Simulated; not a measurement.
**GeCN2: biaxial against axial strain**

This session takes GeCN2 and sets out to strain the cell in the xy plane and along z independently.

Computed with an electronic-structure code (DFT PBEsol, scalar-relativistic, plane waves, PAW, unless a step's input says otherwise).

**1. The starting structure**

It takes space group R-3m (No. 166, trigonal). The conventional cell has a = 3.588 Å, b = 3.588 Å, c = 14.766 Å, α = 90.00°, β = 90.00°, γ = 120.00°. Ge (site symmetry -3m) has 6 N at 2.40 Å as nearest neighbours. Around C (site symmetry -3m) lie 2 N at 1.24 Å. N (site symmetry 3m) has 1 C at 1.24 Å as nearest neighbours.

As a file:

```xyz
4
Lattice="1.7938 1.0356 4.9220 -1.7938 1.0356 4.9220 0.0000 -2.0713 4.9220" Properties=species:S:1:pos:R:3 pbc="T T T"
Ge    0.0000    0.0000    0.0000
C     0.0000    0.0000    7.3829
N     0.0000    0.0000    6.1440
N     0.0000    0.0000    8.6219
```

The structure comes from the Materials Project (structure only).

**2. A first look at the start**

input.yaml

```yaml
crystal:
  lattice:
    - [1.7937903697, 1.0356453528, 4.9219572124]
    - [-1.7937903697, 1.0356453528, 4.9219572124]
    - [0.0, -2.0712907057, 4.9219572124]
  atoms:
    - { symbol: Ge, position: [0.0, 0.0, 0.0] }
    - { symbol: C, position: [0.5, 0.5, 0.5] }
    - { symbol: "N", position: [0.4160956, 0.4160956, 0.4160956] }
    - { symbol: "N", position: [0.5839044, 0.5839044, 0.5839044] }
basis:
  ecutwfc: 420
kpoints:
  mp_grid: { grid: [6, 6, 6] }
hamiltonian:
  xc: pbesol
scf:
  occupations: { method: gaussian, width: 0.1 }
output:
  forces: true
  stress: true
  eigenvalues: true
```

The program printed (excerpt; [...] marks lines left out):

```text
[...]
SCF converged after 7 iterations
Free energy (F): -5255.960102 eV
[...]
E sigma→0 (E₀):  -5255.960102 eV
Fermi energy:    6.565119 eV
[...]
--- Forces (eV/Å), atoms counted from 1 ---
  atom   1  Ge     0.00000000     0.00000000    -0.00000000
  atom   2  C     -0.00000000     0.00000000     0.00000000
  atom   3  N      0.00000000     0.00000000    -0.06328171
  atom   4  N      0.00000000    -0.00000000     0.06328171
[...]
--- Stress (GPa, compression-positive) ---
       -3.181088       0.000000       0.000000
        0.000000      -3.181088       0.000000
        0.000000       0.000000      -3.406895
  P = ⅓ Tr σ = -3.2564 GPa (-32.564 kbar)
--- Band table (eV; the first three rows and the last of 32) ---
  k-point 0: bands = ["-18.6369", "-18.6331", "-18.6331", "-18.6231", "-18.6231", "-13.1001", "-10.9607", "-4.6166", "0.6446", "0.8794", "0.8794", "3.9716", "4.1779", "4.1779", "8.5123", "9.3022", "9.3022", "10.9874"]
[...]
```

It took 2.8 s on 1 thread of an x86-64 CPU, shared host; peak memory 0.39 GiB.

The cell is taken as given, not relaxed at this level.

**3. The reference: the undisturbed cell on the scan's mesh**

Edit input.yaml of step 2 so:

```diff
@@ -13,3 +13,3 @@
 kpoints:
-  mp_grid: { grid: [6, 6, 6] }
+  mp_grid: { grid: [9, 9, 9] }
 hamiltonian:
@@ -17,3 +17,3 @@
 scf:
-  occupations: { method: gaussian, width: 0.1 }
+  occupations: { method: gaussian, width: 0.05 }
 output:
```

The program printed:

```text
Warning: RAYON_NUM_THREADS=1 ignored (pool sized by the plan → 1); use --threads N
basis.fft_grid_basis auto: the FFT boxes are laid along the combinations [[1, 0, -1], [0, 1, -1], [0, 0, 1]] of the cell's own vectors, 3.588, 3.588 and 5.340 Å long. The dense box has 24×24×36 points. Along the cell's own vectors, as sized, it would have 36×36×36, 2.25 times as many. Of the 12 symmetry operations that the crystal satisfies within crystal.symmetry.tolerance (time reversal apart; of a slab, those that keep its plane) the dense box along the cell's own vectors carries 12, and the one as laid loses 8 of those. basis.fft_grid_basis: typed keeps the cell's own vectors: state it where this run's energies or levels are differenced outside the engine with another run's, or held beside a run that keeps those vectors.
Engine: dft, x86_64-unknown-linux-gnu
Pseudopotentials: kind: paw
Pseudopotential: Ge, paw, valence charge 14, recommended cutoff 420 eV (normal), Ge.paw
Pseudopotential: C, paw, valence charge 4, recommended cutoff 420 eV (normal), C.paw
Pseudopotential: N, paw, valence charge 5, recommended cutoff 420 eV (normal), N.paw
Functional definition: PBEsol
  exchange = pbesol_x
  correlation = pbesol_c
Crystal: 4 atoms, lattice volume = 54.862 Å³
Basis set: ecut = 420 eV, 1037 PW (Γ), FFT grids on a1−a3, a2−a3, a3, exchange–correlation on 48×48×72 points (8 copies of the dense FFT grid, shifted against one another)
Bands: 18, of which v1, the nominal top of the filled ones, is band 14 counted from 1 (13 counted from 0)
Symmetry: 12 space group operations
Space group: R-3m (ITA 166), of the structure as read, at distance tolerance 3.8e-5 Å
k-points: 85 of 729
Non-local potential: Ge, projectors of the file, l = 0: 2, l = 1: 2, l = 2: 3, l = 3: 1
Non-local potential: C, projectors of the file, l = 0: 2, l = 1: 2, l = 2: 1
Non-local potential: N, projectors of the file, l = 0: 2, l = 1: 2, l = 2: 1
PAW form: soft (Blöchl's): semilocal exchange-correlation on the pseudo side does not see the compensation charge
PAW frozen core: Ge, regenerated for the run's functional, and the local potential with it (the file was generated under x = pbe(κ = 0.804, μ = 0.2195149727645171), c = pbe(β = 0.06672455060314922))
PAW frozen core: C, regenerated for the run's functional, and the local potential with it (the file was generated under x = pbe(κ = 0.804, μ = 0.2195149727645171), c = pbe(β = 0.06672455060314922))
PAW frozen core: N, regenerated for the run's functional, and the local potential with it (the file was generated under x = pbe(κ = 0.804, μ = 0.2195149727645171), c = pbe(β = 0.06672455060314922))
PAW one-centre angular grid: Ge, 590 points (default); XC on 64 Gauss nodes
PAW one-centre angular grid: C, 110 points (default); XC on 64 Gauss nodes
PAW one-centre angular grid: N, 110 points (default); XC on 64 Gauss nodes
Initial density: superposition of atomic densities (neutral atoms: chi_scale 0, normalization atom), corrected by the library's trained network
Initial wavefunctions: pseudopotential atomic-orbital guess
Functional: x = pbesol(κ = 0.804, μ = 0.12345679012345678), c = pbesol(β = 0.046)
SCF iter   1: F=—  HF=-5255.976949 eV  |F-HF|=—  |Δ(HF+E_count)|=         —  Δρ=1.02e-2  dr2=6.63e-2  ethr=1.77e-3  ⟨swp⟩=5.8  Hψ=7385  notcnv=0
preconditioner: auto → none  [insulator: Δε(μ)=0.913 eV  Ē_g=17.936 eV  σ=0.050 eV  W_gap=1.00  n_scr=14 (ndim 8)  ℏωp=26.5 eV  f_vac=0.084  D(μ)=0.00/eV (n_scr^D=0)  ε∞_Penn≈3.2]
SCF iter   2: F=—  HF=-5255.965206 eV  |F-HF|=—  |Δ(HF+E_count)|=   1.17e-2  Δρ=5.12e-3  dr2=1.55e-2  ethr=2.37e-4  ⟨swp⟩=2.2  Hψ=3215  notcnv=0
SCF iter   3: F=—  HF=-5255.961034 eV  |F-HF|=—  |Δ(HF+E_count)|=   4.17e-3  Δρ=1.03e-3  dr2=3.59e-4  ethr=5.53e-5  ⟨swp⟩=2.0  Hψ=2474  notcnv=0
SCF iter   4: F=—  HF=-5255.961389 eV  |F-HF|=—  |Δ(HF+E_count)|=   3.55e-4  Δρ=4.40e-4  dr2=1.08e-4  ethr=1.28e-6  ⟨swp⟩=2.0  Hψ=2250  notcnv=0
SCF iter   5: F=—  HF=-5255.961414 eV  |F-HF|=—  |Δ(HF+E_count)|=   2.53e-5  Δρ=1.54e-4  dr2=1.30e-5  ethr=3.86e-7  ⟨swp⟩=2.0  Hψ=2295  notcnv=0
SCF iter   6: F=—  HF=-5255.961415 eV  |F-HF|=—  |Δ(HF+E_count)|=   9.18e-7  Δρ=3.82e-5  dr2=5.41e-7  ethr=4.65e-8  ⟨swp⟩=2.0  Hψ=2070  notcnv=0
SCF iter   7: F=-5255.961416 eV  HF=-5255.961416 eV  |F-HF|=1.04e-8  |Δ(HF+E_count)|=   9.56e-7  Δρ=5.08e-6  dr2=1.12e-8  ethr=3.57e-10  ⟨swp⟩=6.0  Hψ=6992  notcnv=0
SCF 1 converged in 7 iterations: F = -5255.961416 eV  dr2 = 1.12e-8
SCF converged after 7 iterations
Free energy (F): -5255.961416 eV
Harris-Foulkes:  -5255.961416 eV  (|F-HF|=1.04e-8)
Internal energy: -5255.961416 eV  (E = F + TS)
E sigma→0 (E₀):  -5255.961416 eV
Fermi energy:    6.560635 eV
--- Per-component energies (eV) ---
  E_band       = -221.031837
  E_kinetic    = 454.088934
  E_local      = -3197.059102  (includes V_loc(G=0)·N_el)
  E_nonlocal   = 534.154255
  E_hartree    = 1300.901214
  E_xc         = -237.520396
  E_vxc        = -270.023721  (∫ρ·V_xc dr)
  E_paw        = -2311.695605  (= ΣΔE_a)
  E_vpaw       = -343.992786  (= ΣTr[D̂ρ^β])
  E_aug_tail   = 0.000453  (compensation charges beyond the density's cutoff)
  E_ewald      = -1799.826404
  E_core_change = 0.995234  (= ΣΔE_core)
  E_smearing   = -0.000000  (= −TS)
  E_closure    = 0.000000  (closes the sum)
  Σ components = -5255.961416   (vs F -5255.961416, Δ=0.00e0)
--- Forces (eV/Å), atoms counted from 1 ---
  atom   1  Ge    -0.00000000     0.00000000     0.00000000
  atom   2  C     -0.00000000     0.00000000     0.00000000
  atom   3  N     -0.00000000     0.00000000    -0.06574930
  atom   4  N     -0.00000000    -0.00000000     0.06574930
  max |Σ_I F_I| component: 5.55e-17 eV/Å
--- Stress (GPa, compression-positive) ---
       -3.208285       0.000000       0.000000
        0.000000      -3.208285       0.000000
        0.000000       0.000000      -3.388342
  P = ⅓ Tr σ = -3.2683 GPa (-32.683 kbar)
--- Band table (eV; the first three rows and the last of 85) ---
  k-point 0: bands = ["-18.6365", "-18.6328", "-18.6328", "-18.6228", "-18.6228", "-13.1005", "-10.9615", "-4.6168", "0.6439", "0.8790", "0.8790", "3.9712", "4.1768", "4.1768", "8.5123", "9.3024", "9.3024", "10.9874"]
  k-point 1: bands = ["-18.6357", "-18.6332", "-18.6308", "-18.6244", "-18.6231", "-13.0607", "-10.9468", "-4.5036", "0.5384", "0.6732", "0.8556", "3.7799", "3.9715", "3.9869", "8.7262", "9.1868", "9.5387", "11.6575"]
  k-point 2: bands = ["-18.6377", "-18.6309", "-18.6276", "-18.6258", "-18.6239", "-12.9571", "-10.9093", "-4.1743", "-0.1855", "0.6693", "0.8016", "3.0341", "3.5602", "3.7132", "8.6875", "9.9201", "10.1022", "12.1031"]
  k-point 84: bands = ["-18.6355", "-18.6332", "-18.6309", "-18.6245", "-18.6231", "-12.8779", "-11.3041", "-3.7237", "-0.5311", "0.5833", "0.8253", "3.3465", "4.0225", "5.5298", "7.3648", "9.8309", "10.2843", "11.5597"]
```

Run time: 6.8 s. Hardware: 1 thread of an x86-64 CPU, shared host; peak memory 0.43 GiB.

The reference gives a free energy of -5255.9614 eV, pressure -3.27 GPa, largest force 0.066 eV/Å and gap on the mesh 1.00 eV.

**4. Setting up biaxial against axial strain**

The cell is strained by p along both x and y and by q along z, with fractional coordinates fixed.

**5. p = -0.050, q = -0.050**

Edit input.yaml of step 3 so:

```diff
@@ -2,5 +2,5 @@
   lattice:
-    - [1.7937903697, 1.0356453528, 4.9219572124]
-    - [-1.7937903697, 1.0356453528, 4.9219572124]
-    - [0.0, -2.0712907057, 4.9219572124]
+    - [1.7041008512, 0.9838630852, 4.6758593518]
+    - [-1.7041008512, 0.9838630852, 4.6758593518]
+    - [0.0, -1.9677261704, 4.6758593518]
   atoms:
```

The program printed (excerpt; [...] marks lines left out):

```text
Warning: RAYON_NUM_THREADS=1 ignored (pool sized by the plan → 1); use --threads N
[...]
Pseudopotentials: kind: paw
Pseudopotential: Ge, paw, valence charge 14, recommended cutoff 420 eV (normal), Ge.paw
Pseudopotential: C, paw, valence charge 4, recommended cutoff 420 eV (normal), C.paw
Pseudopotential: N, paw, valence charge 5, recommended cutoff 420 eV (normal), N.paw
Functional definition: PBEsol
[...]
Crystal: 4 atoms, lattice volume = 47.037 Å³
Basis set: ecut = 420 eV, 897 PW (Γ), FFT grids on a1−a3, a2−a3, a3, exchange–correlation on 48×48×72 points (8 copies of the dense FFT grid, shifted against one another)
Bands: 18, of which v1, the nominal top of the filled ones, is band 14 counted from 1 (13 counted from 0)
Symmetry: 12 space group operations
Space group: R-3m (ITA 166), of the structure as read, at distance tolerance 3.6e-5 Å
k-points: 85 of 729
[...]
SCF iter   7: F=-5255.563012 eV  HF=-5255.563012 eV  |F-HF|=1.03e-9  |Δ(HF+E_count)|=   4.36e-7  Δρ=4.98e-6  dr2=6.68e-9  ethr=3.57e-10  ⟨swp⟩=6.0  Hψ=7030  notcnv=0
[...]
SCF converged after 7 iterations
Free energy (F): -5255.563012 eV
[...]
E sigma→0 (E₀):  -5255.563012 eV
Fermi energy:    8.733213 eV
[...]
--- Forces (eV/Å), atoms counted from 1 ---
  atom   1  Ge    -0.00000000     0.00000000    -0.00000000
  atom   2  C      0.00000000    -0.00000000     0.00000000
  atom   3  N      0.00000000    -0.00000000    -5.32158377
  atom   4  N     -0.00000000     0.00000000     5.32158377
[...]
--- Stress (GPa, compression-positive) ---
        6.635541       0.000000       0.000000
        0.000000       6.635541      -0.000000
        0.000000      -0.000000      54.437582
  P = ⅓ Tr σ = 22.5696 GPa (225.696 kbar)
--- Band table (eV; the first three rows and the last of 85) ---
  k-point 0: bands = ["-16.4854", "-16.4847", "-16.4847", "-16.4645", "-16.4645", "-12.3765", "-10.0845", "-3.6194", "1.9797", "1.9797", "2.0100", "5.6415", "5.6415", "6.8822", "10.7302", "11.6864", "11.6864", "13.1565"]
[...]
```

It took 4.6 s on 1 thread of an x86-64 CPU, shared host; peak memory 0.42 GiB.

**6. Point p = -0.050, q = 0.000**

Edit input.yaml of step 5 so:

```diff
@@ -2,5 +2,5 @@
   lattice:
-    - [1.7041008512, 0.9838630852, 4.6758593518]
-    - [-1.7041008512, 0.9838630852, 4.6758593518]
-    - [0.0, -1.9677261704, 4.6758593518]
+    - [1.7041008512, 0.9838630852, 4.9219572124]
+    - [-1.7041008512, 0.9838630852, 4.9219572124]
+    - [0.0, -1.9677261704, 4.9219572124]
   atoms:
```

The program printed (excerpt; [...] marks lines left out):

```text
[...]
SCF converged after 7 iterations
Free energy (F): -5255.964598 eV
[...]
E sigma→0 (E₀):  -5255.964598 eV
Fermi energy:    8.155731 eV
[...]
--- Forces (eV/Å), atoms counted from 1 ---
  atom   1  Ge     0.00000000     0.00000000     0.00000000
  atom   2  C      0.00000000     0.00000000    -0.00000000
  atom   3  N      0.00000000     0.00000000     0.12108961
  atom   4  N      0.00000000    -0.00000000    -0.12108961
[...]
--- Stress (GPa, compression-positive) ---
        3.465222       0.000000      -0.000000
        0.000000       3.465222      -0.000000
       -0.000000      -0.000000       0.638653
  P = ⅓ Tr σ = 2.5230 GPa (25.230 kbar)
--- Band table (eV; the first three rows and the last of 85) ---
  k-point 0: bands = ["-17.2421", "-17.2421", "-17.2353", "-17.2168", "-17.2168", "-12.2872", "-10.0915", "-4.1756", "1.3443", "2.0417", "2.0417", "5.2344", "5.2344", "5.9091", "10.1821", "10.8812", "10.8812", "12.3661"]
[...]
```

Wall time 5 s (1 thread of an x86-64 CPU, shared host); peak memory 0.42 GiB.

**7. At p = -0.050, q = 0.050**

Edit input.yaml of step 6 so:

```diff
@@ -2,5 +2,5 @@
   lattice:
-    - [1.7041008512, 0.9838630852, 4.9219572124]
-    - [-1.7041008512, 0.9838630852, 4.9219572124]
-    - [0.0, -1.9677261704, 4.9219572124]
+    - [1.7041008512, 0.9838630852, 5.168055073]
+    - [-1.7041008512, 0.9838630852, 5.168055073]
+    - [0.0, -1.9677261704, 5.168055073]
   atoms:
```

The program printed (excerpt; [...] marks lines left out):

```text
Warning: RAYON_NUM_THREADS=1 ignored (pool sized by the plan → 1); use --threads N
[...]
Pseudopotentials: kind: paw
Pseudopotential: Ge, paw, valence charge 14, recommended cutoff 420 eV (normal), Ge.paw
Pseudopotential: C, paw, valence charge 4, recommended cutoff 420 eV (normal), C.paw
Pseudopotential: N, paw, valence charge 5, recommended cutoff 420 eV (normal), N.paw
Functional definition: PBEsol
[...]
Crystal: 4 atoms, lattice volume = 51.989 Å³
Basis set: ecut = 420 eV, 1025 PW (Γ), FFT grids on a1−a3, a2−a3, a3, exchange–correlation on 48×48×80 points (8 copies of the dense FFT grid, shifted against one another)
Bands: 18, of which v1, the nominal top of the filled ones, is band 14 counted from 1 (13 counted from 0)
Symmetry: 12 space group operations
Space group: R-3m (ITA 166), of the structure as read, at distance tolerance 3.7e-5 Å
k-points: 85 of 729
[...]
SCF iter   7: F=-5255.666043 eV  HF=-5255.666043 eV  |F-HF|=5.93e-9  |Δ(HF+E_count)|=   1.36e-6  Δρ=8.04e-6  dr2=2.42e-8  ethr=3.57e-10  ⟨swp⟩=6.0  Hψ=6916  notcnv=0
[...]
SCF converged after 7 iterations
Free energy (F): -5255.666043 eV
[...]
E sigma→0 (E₀):  -5255.666043 eV
Fermi energy:    7.464784 eV
[...]
--- Forces (eV/Å), atoms counted from 1 ---
  atom   1  Ge     0.00000000    -0.00000000    -0.00000000
  atom   2  C      0.00000000     0.00000000    -0.00000000
  atom   3  N     -0.00000000    -0.00000000     3.65501146
  atom   4  N      0.00000000     0.00000000    -3.65501146
[...]
--- Stress (GPa, compression-positive) ---
        1.138491       0.000000      -0.000000
        0.000000       1.138491       0.000000
       -0.000000       0.000000     -36.936186
  P = ⅓ Tr σ = -11.5531 GPa (-115.531 kbar)
--- Band table (eV; the first three rows and the last of 85) ---
  k-point 0: bands = ["-17.9790", "-17.9790", "-17.9636", "-17.9469", "-17.9469", "-12.1653", "-10.0759", "-4.6769", "0.7699", "2.0888", "2.0888", "4.8727", "4.8727", "4.8728", "9.6741", "10.0981", "10.0981", "11.6795"]
[...]
```

Wall time 5.1 s (1 thread of an x86-64 CPU, shared host); peak memory 0.42 GiB.

**8. At p = 0.000, q = -0.050**

Edit input.yaml of step 7 so:

```diff
@@ -2,5 +2,5 @@
   lattice:
-    - [1.7041008512, 0.9838630852, 5.168055073]
-    - [-1.7041008512, 0.9838630852, 5.168055073]
-    - [0.0, -1.9677261704, 5.168055073]
+    - [1.7937903697, 1.0356453528, 4.6758593518]
+    - [-1.7937903697, 1.0356453528, 4.6758593518]
+    - [0.0, -2.0712907057, 4.6758593518]
   atoms:
```

The program printed (excerpt; [...] marks lines left out):

```text
Warning: RAYON_NUM_THREADS=1 ignored (pool sized by the plan → 1); use --threads N
[...]
Pseudopotentials: kind: paw
Pseudopotential: Ge, paw, valence charge 14, recommended cutoff 420 eV (normal), Ge.paw
Pseudopotential: C, paw, valence charge 4, recommended cutoff 420 eV (normal), C.paw
Pseudopotential: N, paw, valence charge 5, recommended cutoff 420 eV (normal), N.paw
Functional definition: PBEsol
[...]
Crystal: 4 atoms, lattice volume = 52.119 Å³
Basis set: ecut = 420 eV, 993 PW (Γ), FFT grids on a1−a3, a2−a3, a3, exchange–correlation on 48×48×72 points (8 copies of the dense FFT grid, shifted against one another)
Bands: 18, of which v1, the nominal top of the filled ones, is band 14 counted from 1 (13 counted from 0)
Symmetry: 12 space group operations
Space group: R-3m (ITA 166), of the structure as read, at distance tolerance 3.7e-5 Å
k-points: 85 of 729
[...]
SCF iter   7: F=-5255.635360 eV  HF=-5255.635360 eV  |F-HF|=8.88e-9  |Δ(HF+E_count)|=   6.43e-7  Δρ=5.79e-6  dr2=1.07e-8  ethr=3.57e-10  ⟨swp⟩=6.0  Hψ=7173  notcnv=0
[...]
SCF converged after 7 iterations
Free energy (F): -5255.635360 eV
[...]
E sigma→0 (E₀):  -5255.635360 eV
Fermi energy:    7.057396 eV
[...]
--- Forces (eV/Å), atoms counted from 1 ---
  atom   1  Ge     0.00000000     0.00000000     0.00000000
  atom   2  C     -0.00000000     0.00000000     0.00000000
  atom   3  N      0.00000000     0.00000000    -5.62762994
  atom   4  N     -0.00000000    -0.00000000     5.62762994
[...]
--- Stress (GPa, compression-positive) ---
       -1.523963       0.000000       0.000000
        0.000000      -1.523963      -0.000000
        0.000000      -0.000000      44.269594
  P = ⅓ Tr σ = 13.7406 GPa (137.406 kbar)
--- Band table (eV; the first three rows and the last of 85) ---
  k-point 0: bands = ["-17.9600", "-17.9487", "-17.9487", "-17.9446", "-17.9446", "-13.2250", "-10.9996", "-4.0883", "0.7991", "0.7991", "1.2719", "4.5665", "4.5665", "4.8409", "9.0426", "10.0125", "10.0125", "11.6963"]
[...]
```

Run time: 6.2 s. Hardware: 1 thread of an x86-64 CPU, shared host; peak memory 0.41 GiB.

**9. Point p = 0.000, q = 0.050**

Edit input.yaml of step 8 so:

```diff
@@ -2,5 +2,5 @@
   lattice:
-    - [1.7937903697, 1.0356453528, 4.6758593518]
-    - [-1.7937903697, 1.0356453528, 4.6758593518]
-    - [0.0, -2.0712907057, 4.6758593518]
+    - [1.7937903697, 1.0356453528, 5.168055073]
+    - [-1.7937903697, 1.0356453528, 5.168055073]
+    - [0.0, -2.0712907057, 5.168055073]
   atoms:
```

The program printed (excerpt; [...] marks lines left out):

```text
[...]
SCF converged after 7 iterations
Free energy (F): -5255.602615 eV
[...]
E sigma→0 (E₀):  -5255.602615 eV
Fermi energy:    6.077316 eV
[...]
--- Forces (eV/Å), atoms counted from 1 ---
  atom   1  Ge     0.00000000    -0.00000000    -0.00000000
  atom   2  C      0.00000000    -0.00000000     0.00000000
  atom   3  N      0.00000000    -0.00000000     3.55872166
  atom   4  N      0.00000000     0.00000000    -3.55872166
[...]
--- Stress (GPa, compression-positive) ---
       -4.376933       0.000000       0.000000
        0.000000      -4.376933       0.000000
        0.000000       0.000000     -36.421796
  P = ⅓ Tr σ = -15.0586 GPa (-150.586 kbar)
--- Band table (eV; the first three rows and the last of 85) ---
  k-point 0: bands = ["-19.2984", "-19.2984", "-19.2937", "-19.2813", "-19.2813", "-12.9441", "-10.9047", "-5.0986", "0.1006", "0.9423", "0.9423", "3.0642", "3.8292", "3.8292", "8.0230", "8.6137", "8.6137", "10.3657"]
[...]
```

Wall time 6.1 s (1 thread of an x86-64 CPU, shared host); peak memory 0.43 GiB.

**10. Point p = 0.050, q = -0.050**

Edit input.yaml of step 9 so:

```diff
@@ -2,5 +2,5 @@
   lattice:
-    - [1.7937903697, 1.0356453528, 5.168055073]
-    - [-1.7937903697, 1.0356453528, 5.168055073]
-    - [0.0, -2.0712907057, 5.168055073]
+    - [1.8834798882, 1.0874276204, 4.6758593518]
+    - [-1.8834798882, 1.0874276204, 4.6758593518]
+    - [0.0, -2.1748552409, 4.6758593518]
   atoms:
```

The program printed (excerpt; [...] marks lines left out):

```text
[...]
SCF converged after 7 iterations
Free energy (F): -5255.484492 eV
[...]
E sigma→0 (E₀):  -5255.484492 eV
Fermi energy:    5.695088 eV
[...]
--- Forces (eV/Å), atoms counted from 1 ---
  atom   1  Ge     0.00000000     0.00000000     0.00000000
  atom   2  C     -0.00000000     0.00000000     0.00000000
  atom   3  N     -0.00000000     0.00000000    -5.94337320
  atom   4  N     -0.00000000    -0.00000000     5.94337320
[...]
--- Stress (GPa, compression-positive) ---
       -7.108670       0.000000       0.000000
        0.000000      -7.108670      -0.000000
       -0.000000      -0.000000      37.355803
  P = ⅓ Tr σ = 7.7128 GPa (77.128 kbar)
--- Band table (eV; the first three rows and the last of 85) ---
  k-point 0: bands = ["-19.3204", "-19.3073", "-19.3073", "-19.2998", "-19.2998", "-13.9722", "-11.7956", "-4.5142", "-0.1810", "-0.1810", "0.6195", "3.0753", "3.6730", "3.6730", "7.5955", "8.5327", "8.5327", "10.4769"]
[...]
```

Run time: 7.8 s. Hardware: 1 thread of an x86-64 CPU, shared host; peak memory 0.46 GiB.

(Part 1 of 2 ends here.)
